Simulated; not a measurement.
**SiGeHF (singlet): correlated methods under varied settings at distance Ge2–Si3 = 2.275 Å**

What do other methods and options give for SiGeHF (singlet) at this geometry, and how long do they take?

Program: an electronic-structure code, Gaussian basis. Level of theory: the settings change from run to run. These are calculated values, not measurements.

50 further runs of the same task are left out: 2 for a mislabelled method, 1 for a known fault of the program, 44 that didn't finish, 3 set aside as unsound or not needed.

## (1) The system

The geometry derives from a PBE0/def2-TZVP stationary point (not a proven minimum). One bond is set to the value named and the two fragments are kept rigid. No spin-orbit coupling is included. The filled d shell of Ge may be among the frozen orbitals whatever the setting's name suggests; the logs give the count.

4 atoms, charge 0, spin multiplicity 1.

Atoms are counted from 1 here; the program's logs count them from 0.

Bond lengths: F1–Si3 1.604 Å, Ge2–Si3 2.275 Å, Si3–H4 1.490 Å. Angles: F1–Si3–Ge2 127.1°, F1–Si3–H4 107.5°, Ge2–Si3–H4 125.4°.

## (2) CISD/cc-pVDZ

in.yaml

```yaml
crystal:
  periodic: [false, false, false]
  atoms:
    - {symbol: F, position_ang: [0.000000, -0.570508, -2.366098]}
    - {symbol: Ge, position_ang: [0.000000, -0.053434, 1.081331]}
    - {symbol: Si, position_ang: [0.000000, 0.458218, -1.135107]}
    - {symbol: H, position_ang: [0.000000, 1.836321, -1.702238]}
basis:
  gaussian: {orbitals: cc-pVDZ}
correlation: {active_space: {ras: {orbitals: [8, 0, 36], electrons: 16, max_holes: 2, max_particles: 2}, fixed_orbitals: true}}
scf: {lower_state_search: off}
```

On the command line:

```
$ dft run in.yaml --threads 1 --pin off --events-out ev --progress --plain --max-ram 2393MiB
```

Log:

```text
Functional definition: HF
  name "HF"
  cite "Fock, Z. Phys. 61, 126 (1930) doi:10.1007/BF01340294"
  parent pbe
  exchange = exact_x
  correlation = 0
these checks for a lower state are left out or cut short: stability, starts, cluster_reference, orbital_swaps, neighbouring_geometries, increment
685 factors; integrals over basis functions are off by at most 1.1e-3 eV
mean field evaluation 1: about -67054.3789 eV, gradient 2.4e1 eV
mean field evaluation 2: about -67054.3841 eV, gradient 2.4e1 eV
mean field evaluation 4: about -67055.9461 eV, gradient 1.9e0 eV
mean field evaluation 8: about -67055.9758 eV, gradient 2.0e-3 eV
mean field -67055.97577791 eV, -2464.2616576655 hartree, gradient 2.8e-6 eV, S^2 0.000000; 0 other end points of the search recorded, 0 dependent functions left out
reference -67055.97577791 eV, -2464.2616576655 hartree; 28, 28 occupied and 36, 36 virtual orbitals, 685 factors
state -67064.99895204 eV, -2464.5932531986 hartree
Total energy: -67064.99895204 eV, -2464.5932531986 hartree
Checks for a lower state left out: stability, starts, cluster_reference, orbital_swaps, neighbouring_geometries, increment
```

It took 2.5 s on 1 thread of Arm Neoverse V1, shared host.

From the report: 61,345 determinants.

## (3) MP2 on RHF/cc-pVDZ

Edit in.yaml of step 2 so:

```diff
@@ -9,3 +9,3 @@
   gaussian: {orbitals: cc-pVDZ}
-correlation: {active_space: {ras: {orbitals: [8, 0, 36], electrons: 16, max_holes: 2, max_particles: 2}, fixed_orbitals: true}}
-scf: {lower_state_search: off}
+magnetization: {spin_polarized: false}
+correlation: {method: mp2, electrons: all}
```

Same command.

Log:

```text
Functional definition: HF
  name "HF"
  cite "Fock, Z. Phys. 61, 126 (1930) doi:10.1007/BF01340294"
  parent pbe
  exchange = exact_x
  correlation = 0
685 factors; integrals over basis functions are off by at most 1.1e-3 eV
mean field evaluation 1: about -67054.3789 eV, gradient 2.4e1 eV
mean field evaluation 2: about -67054.3841 eV, gradient 2.4e1 eV
mean field evaluation 4: about -67055.9461 eV, gradient 1.9e0 eV
mean field evaluation 8: about -67055.9758 eV, gradient 2.0e-3 eV
mean field evaluation 16: about -67055.8207 eV, gradient 2.2e0 eV
mean field -67055.97577791 eV, -2464.2616576655 hartree, gradient 2.8e-6 eV, S^2 0.000000; 3 other end points of the search recorded, 0 dependent functions left out; unrestricted orbitals would lower it
reference -67055.97577791 eV, -2464.2616576655 hartree; 28, 28 occupied and 36, 36 virtual orbitals, 685 factors
second order -10.30257746 eV of doubles, -0.00000000 eV of singles
Total energy: -67066.27835538 eV, -2464.6402704039 hartree
```

Wall time 1.4 s (1 thread of Arm Neoverse V1, shared host).

## (4) CCSD(T) on RHF/6-31G

Edit in.yaml of step 3 so:

```diff
@@ -8,4 +8,5 @@
 basis:
-  gaussian: {orbitals: cc-pVDZ}
+  gaussian: {orbitals: 6-31G}
 magnetization: {spin_polarized: false}
-correlation: {method: mp2, electrons: all}
+correlation: {method: ccsd_t, electrons: outside_noble_gas}
+output: {forces: true}
```

The command is unchanged.

Log:

```text
Functional definition: HF
  name "HF"
  cite "Fock, Z. Phys. 61, 126 (1930) doi:10.1007/BF01340294"
  parent pbe
  exchange = exact_x
  correlation = 0
497 factors; integrals over basis functions are off by at most 2.5e-4 eV
mean field evaluation 1: about -67043.6823 eV, gradient 2.4e1 eV
mean field evaluation 2: about -67043.7490 eV, gradient 2.4e1 eV
mean field evaluation 4: about -67045.1611 eV, gradient 1.6e0 eV
mean field evaluation 8: about -67045.1863 eV, gradient 2.1e-1 eV
mean field evaluation 16: about -67044.6278 eV, gradient 1.7e1 eV
mean field evaluation 32: about -67043.3149 eV, gradient 5.7e-1 eV
mean field -67045.18704538 eV, -2463.8651790576 hartree, gradient 1.2e-6 eV, S^2 0.000000; 3 other end points of the search recorded, 0 dependent functions left out; unrestricted orbitals would lower it
mean field evaluation 64: about -67045.1571 eV, gradient 1.0e1 eV
determinant -67045.18704538 eV, -2463.8651790576 hartree, with singles and doubles -67051.67621415 eV, -2464.1036516116 hartree
determinant -67043.31613499 eV, -2463.7964243690 hartree, with singles and doubles -67049.48217477 eV, -2464.0230221515 hartree
20 core orbitals not correlated: weight in the atoms' cores, before any rotation towards them, 0.999 or more for the frozen orbitals, at most 0.000 for the correlated occupied ones
reference -67045.18704538 eV, -2463.8651790576 hartree; 8, 8 occupied and 25, 25 virtual orbitals, 497 factors
second order -5.88993726 eV of doubles, -0.00000000 eV of singles
cycle   1  -6.48943610 eV  change   -2.7e-4 eV  update   9.3e-4
cycle   2  -6.48906494 eV  change    3.7e-4 eV  update   5.2e-4
cycle   3  -6.48888011 eV  change    1.8e-4 eV  update   3.4e-4
cycle   4  -6.48895800 eV  change   -7.8e-5 eV  update   9.1e-5
cycle   5  -6.48909769 eV  change   -1.4e-4 eV  update   5.0e-5
cycle   6  -6.48914810 eV  change   -5.0e-5 eV  update   2.0e-5
cycle   7  -6.48914580 eV  change    2.3e-6 eV  update   1.1e-5
cycle   8  -6.48913357 eV  change    1.2e-5 eV  update   5.8e-6
cycle   9  -6.48913112 eV  change    2.4e-6 eV  update   1.5e-6
cycle  10  -6.48913083 eV  change    2.9e-7 eV  update   7.4e-7
perturbative correction -0.14103573 eV, -0.0051829673 hartree
the calculation of the forces begins
Total energy: -67051.81721193 eV, -2464.1088331845 hartree
Atom 0 at     0.000000    -0.570508    -2.366098 Å, force    -0.000000    -2.756561    -3.135216 eV/Å
Atom 1 at     0.000000    -0.053434     1.081331 Å, force    -0.000000    -0.301028     1.265854 eV/Å
Atom 2 at     0.000000     0.458218    -1.135107 Å, force     0.000000     2.492354     1.994224 eV/Å
Atom 3 at     0.000000     1.836321    -1.702238 Å, force     0.000000     0.565235    -0.124862 eV/Å
Dipole moment:    -0.000000     0.225741     0.341967 e Å
```

Wall time 2.5 s (1 thread of Arm Neoverse V1, shared host).

From the report: correlation -6.6302 eV; T1 0.016; largest double amplitude 0.19.

## (5) HF/cc-pVDZ

Edit in.yaml of step 4 so:

```diff
@@ -8,5 +8,5 @@
 basis:
-  gaussian: {orbitals: 6-31G}
+  gaussian: {orbitals: cc-pVDZ, fitting: {mean_field: def2-universal-jkfit}, point_charges: [{charge: -1.00, position_ang: [3.364, 0.476, -0.692]}]}
 magnetization: {spin_polarized: false}
-correlation: {method: ccsd_t, electrons: outside_noble_gas}
-output: {forces: true}
+hamiltonian: {xc: hf}
+output: {orbitals: {seedname: orbitals}}
```

Launched as before.

Log:

```text
Functional definition: HF
  name "HF"
  cite "Fock, Z. Phys. 61, 126 (1930) doi:10.1007/BF01340294"
  parent pbe
  exchange = exact_x
  correlation = 0
489 factors; integrals over basis functions are off by at most 3.6e-1 eV
mean field evaluation 1: about -67054.6725 eV, gradient 2.4e1 eV
mean field evaluation 2: about -67055.7551 eV, gradient 1.6e1 eV
mean field evaluation 4: about -67056.1679 eV, gradient 4.4e-1 eV
mean field evaluation 8: about -67055.7017 eV, gradient 4.5e0 eV
mean field evaluation 16: about -67056.1256 eV, gradient 7.8e-1 eV
mean field evaluation 32: about -67055.2758 eV, gradient 3.6e0 eV
mean field -67056.17074590 eV, -2464.2688226070 hartree, gradient 1.5e-5 eV, S^2 0.000000; 2 other end points of the search recorded, 0 dependent functions left out
reference -67056.17074590 eV, -2464.2688226070 hartree; 28, 28 occupied and 36, 36 virtual orbitals, 489 factors
Total energy: -67056.17074590 eV, -2464.2688226070 hartree
```

Wall time 1.2 s (1 thread of Arm Neoverse V1, shared host).

## (6) CCSD on RHF/6-31G

in.yaml

```yaml
crystal:
  periodic: [false, false, false]
  atoms:
    - {symbol: F, position_ang: [0.000000, -0.570508, -2.366098]}
    - {symbol: Ge, position_ang: [0.000000, -0.053434, 1.081331]}
    - {symbol: Si, position_ang: [0.000000, 0.458218, -1.135107]}
    - {symbol: H, position_ang: [0.000000, 1.836321, -1.702238]}
basis:
  gaussian: {orbitals: 6-31G}
magnetization: {spin_polarized: false}
correlation: {method: ccsd, electrons: outside_noble_gas}
scf: {lower_state_search: off}
```

The command is unchanged.

Log:

```text
Functional definition: HF
  name "HF"
  cite "Fock, Z. Phys. 61, 126 (1930) doi:10.1007/BF01340294"
  parent pbe
  exchange = exact_x
  correlation = 0
these checks for a lower state are left out or cut short: stability, starts, cluster_reference, orbital_swaps, neighbouring_geometries, increment
497 factors; integrals over basis functions are off by at most 2.5e-4 eV
mean field evaluation 1: about -67043.6823 eV, gradient 2.4e1 eV
mean field evaluation 2: about -67043.7490 eV, gradient 2.4e1 eV
mean field evaluation 4: about -67045.1611 eV, gradient 1.6e0 eV
mean field evaluation 8: about -67045.1863 eV, gradient 2.1e-1 eV
mean field -67045.18704538 eV, -2463.8651790576 hartree, gradient 1.2e-6 eV, S^2 0.000000; 0 other end points of the search recorded, 0 dependent functions left out
20 core orbitals not correlated: weight in the atoms' cores, before any rotation towards them, 0.999 or more for the frozen orbitals, at most 0.000 for the correlated occupied ones
reference -67045.18704538 eV, -2463.8651790576 hartree; 8, 8 occupied and 25, 25 virtual orbitals, 497 factors
second order -5.88993726 eV of doubles, -0.00000000 eV of singles
cycle   1  -6.11683057 eV  change   -2.3e-1 eV  update   9.7e-2
cycle   2  -6.39225978 eV  change   -2.8e-1 eV  update   4.0e-2
cycle   3  -6.48766085 eV  change   -9.5e-2 eV  update   2.2e-2
cycle   4  -6.49050231 eV  change   -2.8e-3 eV  update   6.4e-3
cycle   5  -6.48916883 eV  change    1.3e-3 eV  update   2.6e-3
cycle   6  -6.48913323 eV  change    3.6e-5 eV  update   9.3e-4
cycle   7  -6.48907978 eV  change    5.3e-5 eV  update   3.8e-4
cycle   8  -6.48905413 eV  change    2.6e-5 eV  update   1.6e-4
cycle   9  -6.48911355 eV  change   -5.9e-5 eV  update   7.3e-5
cycle  10  -6.48913586 eV  change   -2.2e-5 eV  update   3.6e-5
cycle  11  -6.48912870 eV  change    7.2e-6 eV  update   2.0e-5
Total energy: -67051.67617408 eV, -2464.1036501389 hartree
Checks for a lower state left out: stability, starts, cluster_reference, orbital_swaps, neighbouring_geometries, increment
```

Run time: 0.72 s. Hardware: 1 thread of Arm Neoverse V1, shared host.

From the report: correlation -6.4891 eV; T1 0.016; largest double amplitude 0.19.

## (7) MRCISD+Q(relaxed)(6,5)/STO-3G

Edit in.yaml of step 6 so:

```diff
@@ -8,5 +8,3 @@
 basis:
-  gaussian: {orbitals: 6-31G}
-magnetization: {spin_polarized: false}
-correlation: {method: ccsd, electrons: outside_noble_gas}
-scf: {lower_state_search: off}
+  gaussian: {orbitals: STO-3G}
+correlation: {method: fic_mrcisd_q_relaxed, electrons: outside_noble_gas, active_space: {window: {electrons: 6, orbitals: 5}}}
```

The command is unchanged.

Log:

```text
Functional definition: HF
  name "HF"
  cite "Fock, Z. Phys. 61, 126 (1930) doi:10.1007/BF01340294"
  parent pbe
  exchange = exact_x
  correlation = 0
351 factors; integrals over basis functions are off by at most 2.2e-5 eV
mean field evaluation 1: about -66280.9776 eV, gradient 1.8e1 eV
mean field evaluation 2: about -66281.0046 eV, gradient 1.8e1 eV
mean field evaluation 4: about -66282.5118 eV, gradient 1.5e0 eV
mean field evaluation 8: about -66282.5324 eV, gradient 1.4e-2 eV
mean field evaluation 16: about -66282.2968 eV, gradient 6.3e0 eV
mean field -66282.53244623 eV, -2435.8381394848 hartree, gradient 1.7e-6 eV, S^2 0.000000; 2 other end points of the search recorded, 0 dependent functions left out; unrestricted orbitals would lower it
reference -66282.53244623 eV, -2435.8381394848 hartree; 28, 28 occupied and 5, 5 virtual orbitals, 351 factors
state -66284.25771963 eV, -2435.9015421127 hartree
contracted CI cycle   1: correlation 0.00000000 eV, 0.0000000000 hartree, residual 8.16e0 eV
contracted CI cycle   2: correlation -1.58525450 eV, -0.0582570282 hartree, residual 2.62e0 eV
contracted CI cycle   3: correlation -1.77081045 eV, -0.0650760837 hartree, residual 9.65e-1 eV
contracted CI cycle   4: correlation -1.79562541 eV, -0.0659880166 hartree, residual 4.02e-1 eV
contracted CI cycle   5: correlation -1.80010903 eV, -0.0661527867 hartree, residual 2.16e-1 eV
contracted CI cycle   6: correlation -1.80157895 eV, -0.0662068052 hartree, residual 1.15e-1 eV
contracted CI cycle   7: correlation -1.80199257 eV, -0.0662220057 hartree, residual 5.94e-2 eV
contracted CI cycle   8: correlation -1.80209677 eV, -0.0662258348 hartree, residual 2.90e-2 eV
contracted CI cycle   9: correlation -1.80212092 eV, -0.0662267223 hartree, residual 1.36e-2 eV
contracted CI cycle  10: correlation -1.80212682 eV, -0.0662269390 hartree, residual 6.80e-3 eV
contracted CI cycle  11: correlation -1.80212841 eV, -0.0662269975 hartree, residual 4.08e-3 eV
contracted CI cycle  12: correlation -1.80212900 eV, -0.0662270194 hartree, residual 2.44e-3 eV
contracted CI cycle  13: correlation -1.80212919 eV, -0.0662270262 hartree, residual 1.32e-3 eV
state -66284.25771963 eV, -2435.9015421127 hartree; corrected -66286.17464703 eV, -2435.9719878956 hartree
Total energy: -66286.17464703 eV, -2435.9719878956 hartree
```

It took 1.6 s on 1 thread of Arm Neoverse V1, shared host.

From the report: 52 determinants; active occupations 2.00, 1.96, 1.82, 0.18, 0.04.

(Part 1 of 2 ends here.)
